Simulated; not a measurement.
# SbH2 (quartet): one geometry, many settings

What do other methods and options give for SbH2 (quartet) at this geometry, and how long do they take?

The runs use an electronic-structure code, Gaussian basis; the settings change from run to run.

20 further runs of the same task are left out: 7 that didn't finish, 13 set aside as unsound or not needed.

## Step 1: What is computed

The geometry is a PBE0/def2-TZVPD stationary point (not a proven minimum) of the parent state, kept for this charge and spin. No spin-orbit coupling is included. Elements past krypton take def2 core potentials.

3 atoms, charge 0, spin multiplicity 4.

Atoms are counted from 1 here; the program's logs count them from 0.

Bond lengths: Sb1–H2 2.111 Å, Sb1–H3 2.111 Å. Angles: H2–Sb1–H3 180.0°.

Geometry (Å):

```xyz
3
charge 0, multiplicity 4
Sb    0.0000    0.0000    0.0000
H     0.0000    0.0000   -2.1109
H     0.0000    0.0000    2.1109
```

## Step 2: MP2 on ROHF/def2-mTZVP

in.yaml

```yaml
crystal:
  periodic: [false, false, false]
  atoms:
    - {symbol: Sb, position_ang: [0.000000, 0.000000, 0.000000]}
    - {symbol: H, position_ang: [0.000000, 0.000000, -2.110900]}
    - {symbol: H, position_ang: [0.000000, 0.000000, 2.110900]}
basis:
  gaussian: {orbitals: def2-mTZVP}
magnetization: {spin_polarized: false, initial_magnetization: 3}
correlation: {method: mp2, electrons: all}
output: {forces: true}
```

The run is started by

```console
$ dft run in.yaml --threads 1 --pin off --events-out ev --progress --plain --max-ram 2393MiB
```

The program printed:

```text
Functional definition: HF
  name "HF"
  cite "Fock, Z. Phys. 61, 126 (1930) doi:10.1007/BF01340294"
  parent pbe
  exchange = exact_x
  correlation = 0
486 factors; integrals over basis functions are off by at most 2.0e-4 eV
mean field evaluation 1: about -6538.2103 eV, gradient 5.2e0 eV
mean field evaluation 2: about -6538.2111 eV, gradient 5.2e0 eV
mean field evaluation 4: about -6538.6064 eV, gradient 6.5e-1 eV
mean field evaluation 8: about -6538.6106 eV, gradient 1.2e-3 eV
mean field evaluation 16: about -6538.6430 eV, gradient 1.3e-4 eV
mean field evaluation 32: about -6538.6404 eV, gradient 1.5e-1 eV
mean field -6538.64297832 eV, -240.2906974019 hartree, gradient 1.4e-6 eV, S^2 3.750000; 4 other end points of the search recorded, 0 dependent functions left out
reference -6538.64297832 eV, -240.2906974019 hartree; 14, 11 occupied and 28, 31 virtual orbitals, 486 factors
second order -4.39472821 eV of doubles, -0.17519473 eV of singles
the calculation of the forces begins
WARN: the results are in doubt because the forces break the atoms' symmetry
Total energy: -6543.21290126 eV, -240.4586389722 hartree
Atom 0 at     0.000000     0.000000     0.000000 Å, force     0.000000     0.000000     0.238440 eV/Å
Atom 1 at     0.000000     0.000000    -2.110900 Å, force    -0.000000    -0.000000     1.361710 eV/Å
Atom 2 at     0.000000     0.000000     2.110900 Å, force    -0.000000    -0.000000    -1.600150 eV/Å
Dipole moment:     0.000000     0.000000     0.016372 e Å
In doubt: the forces break the atoms' symmetry
```

Run time: 1.1 s. Hardware: 1 thread of Arm Neoverse V1, shared host.

The program marks this result as in doubt; its last lines say why.

## Step 3: CCSD on ROHF/def2-mTZVP

in.yaml, as its differences from that of step 2:

```diff
@@ -9,3 +9,4 @@
 magnetization: {spin_polarized: false, initial_magnetization: 3}
-correlation: {method: mp2, electrons: all}
-output: {forces: true}
+correlation: {method: ccsd, electrons: outside_noble_gas}
+accuracy: high
+scf: {lower_state_search: light}
```

Same command.

The program printed:

```text
Functional definition: HF
  name "HF"
  cite "Fock, Z. Phys. 61, 126 (1930) doi:10.1007/BF01340294"
  parent pbe
  exchange = exact_x
  correlation = 0
871 factors; integrals over basis functions are off by at most 3.5e-9 eV
mean field evaluation 1: about -6538.1664 eV, gradient 5.2e0 eV
mean field evaluation 2: about -6538.2082 eV, gradient 5.3e0 eV
mean field evaluation 4: about -6538.6053 eV, gradient 6.7e-1 eV
mean field evaluation 8: about -6538.6101 eV, gradient 1.8e-1 eV
mean field evaluation 16: about -6538.6106 eV, gradient 1.7e-4 eV
mean field evaluation 32: about -6538.6430 eV, gradient 9.6e-5 eV
mean field evaluation 64: about -6538.6106 eV, gradient 5.5e-3 eV
mean field evaluation 96: about -6533.9972 eV, gradient 1.2e-3 eV
mean field evaluation 128: about -6535.7321 eV, gradient 5.5e-2 eV
mean field -6538.64300478 eV, -240.2906983744 hartree, gradient 1.2e-8 eV, S^2 3.750000; 6 other end points of the search recorded, 0 dependent functions left out
mean field evaluation 160: about -6539.1589 eV, gradient 1.1e-4 eV
determinant -6538.64300478 eV, -240.2906983744 hartree, with singles and doubles -6541.61652576 eV, -240.3999732548 hartree
determinant -6538.61061706 eV, -240.2895081476 hartree, with singles and doubles -6541.62575698 eV, -240.4003124958 hartree
determinant -6535.73208957 eV, -240.1837242134 hartree, with singles and doubles -6538.04666726 eV, -240.2687833745 hartree
determinant -6538.64300478 eV, -240.2906983744 hartree, with singles and doubles -6541.61333502 eV, -240.3998559972 hartree
determinant -6538.61061706 eV, -240.2895081476 hartree, with singles and doubles -6541.61702091 eV, -240.3999914511 hartree
9 core orbitals not correlated: weight in the atoms' cores, before any rotation towards them, 1.000 or more for the frozen orbitals, at most 0.000 for the correlated occupied ones
reference -6538.61061706 eV, -240.2895081476 hartree; 5, 2 occupied and 28, 31 virtual orbitals, 871 factors
second order -2.09684874 eV of doubles, -0.20060392 eV of singles
cycle   1  -3.00640268 eV  change    1.2e-6 eV  update   3.1e-6
cycle   2  -3.00640253 eV  change    1.5e-7 eV  update   2.1e-6
cycle   3  -3.00640249 eV  change    3.7e-8 eV  update   8.7e-7
cycle   4  -3.00640301 eV  change   -5.2e-7 eV  update   2.9e-7
cycle   5  -3.00640292 eV  change    9.2e-8 eV  update   8.3e-8
cycle   6  -3.00640291 eV  change    1.9e-9 eV  update   3.3e-8
cycle   7  -3.00640275 eV  change    1.6e-7 eV  update   7.8e-8
cycle   8  -3.00640270 eV  change    5.4e-8 eV  update   3.7e-8
cycle   9  -3.00640270 eV  change    1.4e-9 eV  update   9.1e-9
cycle  10  -3.00640270 eV  change   -2.6e-9 eV  update   3.5e-9
cycle  11  -3.00640270 eV  change   -1.4e-9 eV  update   1.2e-9
cycle  12  -3.00640270 eV  change  -3.6e-10 eV  update  4.4e-10
Total energy: -6541.61701977 eV, -240.3999914092 hartree
```

Wall time 3.2 s (1 thread of Arm Neoverse V1, shared host).

From the report: correlation -3.0064 eV; T1 0.036; largest double amplitude 0.18.

## Step 4: CCSD/def2-SVPD

in.yaml

```yaml
crystal:
  periodic: [false, false, false]
  atoms:
    - {symbol: Sb, position_ang: [0.000000, 0.000000, 0.000000]}
    - {symbol: H, position_ang: [0.000000, 0.000000, -2.110900]}
    - {symbol: H, position_ang: [0.000000, 0.000000, 2.110900]}
basis:
  gaussian: {orbitals: def2-SVPD}
magnetization: {spin_polarized: true, initial_magnetization: 3}
hamiltonian: {xc: {name: B3LYP}}
correlation: {method: ccsd, electrons: all}
scf: {lower_state_search: off}
output: {forces: true}
```

Same command.

The program printed:

```text
Functional definition: B3LYP
  name "B3LYP"
  cite "Stephens, Devlin, Chabalowski & Frisch, J. Phys. Chem. 98, 11623 (1994) doi:10.1021/j100096a001"
  cite "Becke, Phys. Rev. A 38, 3098 (1988) doi:10.1103/PhysRevA.38.3098"
  cite "Lee, Yang & Parr, Phys. Rev. B 37, 785 (1988) doi:10.1103/PhysRevB.37.785"
  cite "Vosko, Wilk & Nusair, Can. J. Phys. 58, 1200 (1980) doi:10.1139/p80-159"
  parameter a0 = 0.2
  parameter ax = 0.72
  parameter ac = 0.81
  exchange = (1 - a0 - ax)*slater_x + ax*b88_x + a0*exact_x
  correlation = (1 - ac)*vwn_rpa_c + ac*lyp_c
these checks for a lower state are left out or cut short: starts, cluster_reference, orbital_swaps, neighbouring_geometries, increment
573 factors; integrals over basis functions are off by at most 4.5e-4 eV
mean field evaluation 1: about -6568.3342 eV, gradient 3.3e0 eV
mean field evaluation 2: about -6568.3371 eV, gradient 3.3e0 eV
mean field evaluation 4: about -6568.4838 eV, gradient 6.1e-1 eV
mean field evaluation 8: about -6568.4877 eV, gradient 4.2e-3 eV
mean field evaluation 16: about -6568.4877 eV, gradient 1.2e-6 eV
mean field -6568.48773368 eV, -241.3874719317 hartree, gradient 1.2e-6 eV, S^2 3.772369; 0 other end points of the search recorded, 0 dependent functions left out
reference -6538.65999409 eV, -240.2913227200 hartree; 14, 11 occupied and 34, 37 virtual orbitals, 573 factors
second order -3.37570183 eV of doubles, -0.28210175 eV of singles
cycle   1  -3.91334957 eV  change   -2.5e-1 eV  update   6.5e-2
cycle   2  -4.09509415 eV  change   -1.8e-1 eV  update   2.9e-2
cycle   3  -4.13426491 eV  change   -3.9e-2 eV  update   1.5e-2
cycle   4  -4.14481861 eV  change   -1.1e-2 eV  update   7.2e-3
cycle   5  -4.14591275 eV  change   -1.1e-3 eV  update   2.0e-3
cycle   6  -4.14577185 eV  change    1.4e-4 eV  update   6.6e-4
cycle   7  -4.14586116 eV  change   -8.9e-5 eV  update   2.9e-4
cycle   8  -4.14590994 eV  change   -4.9e-5 eV  update   1.1e-4
cycle   9  -4.14589491 eV  change    1.5e-5 eV  update   3.2e-5
cycle  10  -4.14589615 eV  change   -1.2e-6 eV  update   9.6e-6
cycle  11  -4.14589623 eV  change   -7.7e-8 eV  update   3.5e-6
cycle  12  -4.14589652 eV  change   -2.9e-7 eV  update   1.2e-6
the calculation of the forces begins
Total energy: -6542.80589061 eV, -240.4436816068 hartree
Atom 0 at     0.000000     0.000000     0.000000 Å, force     0.000000     0.000000     0.000000 eV/Å
Atom 1 at     0.000000     0.000000    -2.110900 Å, force    -0.000000    -0.000000     1.183368 eV/Å
Atom 2 at     0.000000     0.000000     2.110900 Å, force     0.000000     0.000000    -1.183368 eV/Å
Dipole moment:     0.000000     0.000000    -0.000000 e Å
Checks for a lower state left out: starts, cluster_reference, orbital_swaps, neighbouring_geometries, increment
```

It took 12 s on 1 thread of Arm Neoverse V1, shared host.

From the report: ⟨S²⟩ of the determinant 3.772 (pure quartet: 3.75); correlation -4.1459 eV; T1 0.012; largest double amplitude 0.15. The orbitals are Kohn-Sham ones, so correlation energy and T1 don't compare with those on Hartree-Fock orbitals.

## Step 5: MP2 on UHF/def2-SVPD

in.yaml, as its differences from that of step 4:

```diff
@@ -9,5 +9,3 @@
 magnetization: {spin_polarized: true, initial_magnetization: 3}
-hamiltonian: {xc: {name: B3LYP}}
-correlation: {method: ccsd, electrons: all}
-scf: {lower_state_search: off}
+correlation: {method: mp2, electrons: valence}
 output: {forces: true}
```

Launched as before.

The program printed:

```text
Functional definition: HF
  name "HF"
  cite "Fock, Z. Phys. 61, 126 (1930) doi:10.1007/BF01340294"
  parent pbe
  exchange = exact_x
  correlation = 0
573 factors; integrals over basis functions are off by at most 4.5e-4 eV
mean field evaluation 1: about -6538.3860 eV, gradient 5.6e0 eV
mean field evaluation 2: about -6538.3956 eV, gradient 5.6e0 eV
mean field evaluation 4: about -6539.0599 eV, gradient 1.2e0 eV
mean field evaluation 8: about -6539.1072 eV, gradient 2.0e-1 eV
mean field -6539.10848983 eV, -240.3078046345 hartree, gradient 2.1e-6 eV, S^2 3.881870; 0 other end points of the search recorded, 0 dependent functions left out
4 core orbitals not correlated: weight in the atoms' cores, before any rotation towards them, 1.000 or more for the frozen orbitals, at most 0.000 for the correlated occupied ones
reference -6539.10848983 eV, -240.3078046345 hartree; 10, 7 occupied and 34, 37 virtual orbitals, 573 factors
second order -2.50818626 eV of doubles, -0.00000000 eV of singles
the calculation of the forces begins
Total energy: -6541.61667610 eV, -240.3999787795 hartree
Atom 0 at     0.000000     0.000000     0.000000 Å, force    -0.000000     0.000000     0.000000 eV/Å
Atom 1 at     0.000000     0.000000    -2.110900 Å, force    -0.000000    -0.000000     1.485855 eV/Å
Atom 2 at     0.000000     0.000000     2.110900 Å, force     0.000000     0.000000    -1.485855 eV/Å
Dipole moment:    -0.000000     0.000000     0.000000 e Å
```

Wall time 1 s (1 thread of Arm Neoverse V1, shared host).

From the report: ⟨S²⟩ of the determinant 3.882 (pure quartet: 3.75).

## Step 6: MP2 on UHF/def2-SVP

in.yaml, as its differences from that of step 5:

```diff
@@ -7,5 +7,5 @@
 basis:
-  gaussian: {orbitals: def2-SVPD}
+  gaussian: {orbitals: def2-SVP}
 magnetization: {spin_polarized: true, initial_magnetization: 3}
-correlation: {method: mp2, electrons: valence}
-output: {forces: true}
+correlation: {method: mp2, electrons: outside_noble_gas}
+scf: {lower_state_search: off}
```

The command is unchanged.

The program printed:

```text
Functional definition: HF
  name "HF"
  cite "Fock, Z. Phys. 61, 126 (1930) doi:10.1007/BF01340294"
  parent pbe
  exchange = exact_x
  correlation = 0
these checks for a lower state are left out or cut short: stability, starts, cluster_reference, orbital_swaps, neighbouring_geometries, increment
436 factors; integrals over basis functions are off by at most 7.4e-4 eV
mean field evaluation 1: about -6538.3484 eV, gradient 5.6e0 eV
mean field evaluation 2: about -6538.4011 eV, gradient 5.6e0 eV
mean field evaluation 4: about -6539.0426 eV, gradient 1.2e0 eV
mean field evaluation 8: about -6539.0881 eV, gradient 3.5e-2 eV
mean field -6539.08811839 eV, -240.3070559978 hartree, gradient 2.8e-6 eV, S^2 3.881913; 0 other end points of the search recorded, 0 dependent functions left out
9 core orbitals not correlated: weight in the atoms' cores, before any rotation towards them, 1.000 or more for the frozen orbitals, at most 0.000 for the correlated occupied ones
reference -6539.08811839 eV, -240.3070559978 hartree; 5, 2 occupied and 22, 25 virtual orbitals, 436 factors
second order -1.76729144 eV of doubles, -0.00000000 eV of singles
Total energy: -6540.85540983 eV, -240.3720027603 hartree
Checks for a lower state left out: stability, starts, cluster_reference, orbital_swaps, neighbouring_geometries, increment
```

It took 0.3 s on 1 thread of Arm Neoverse V1, shared host.

From the report: ⟨S²⟩ of the determinant 3.882 (pure quartet: 3.75).

(Part 1 of 2 ends here.)
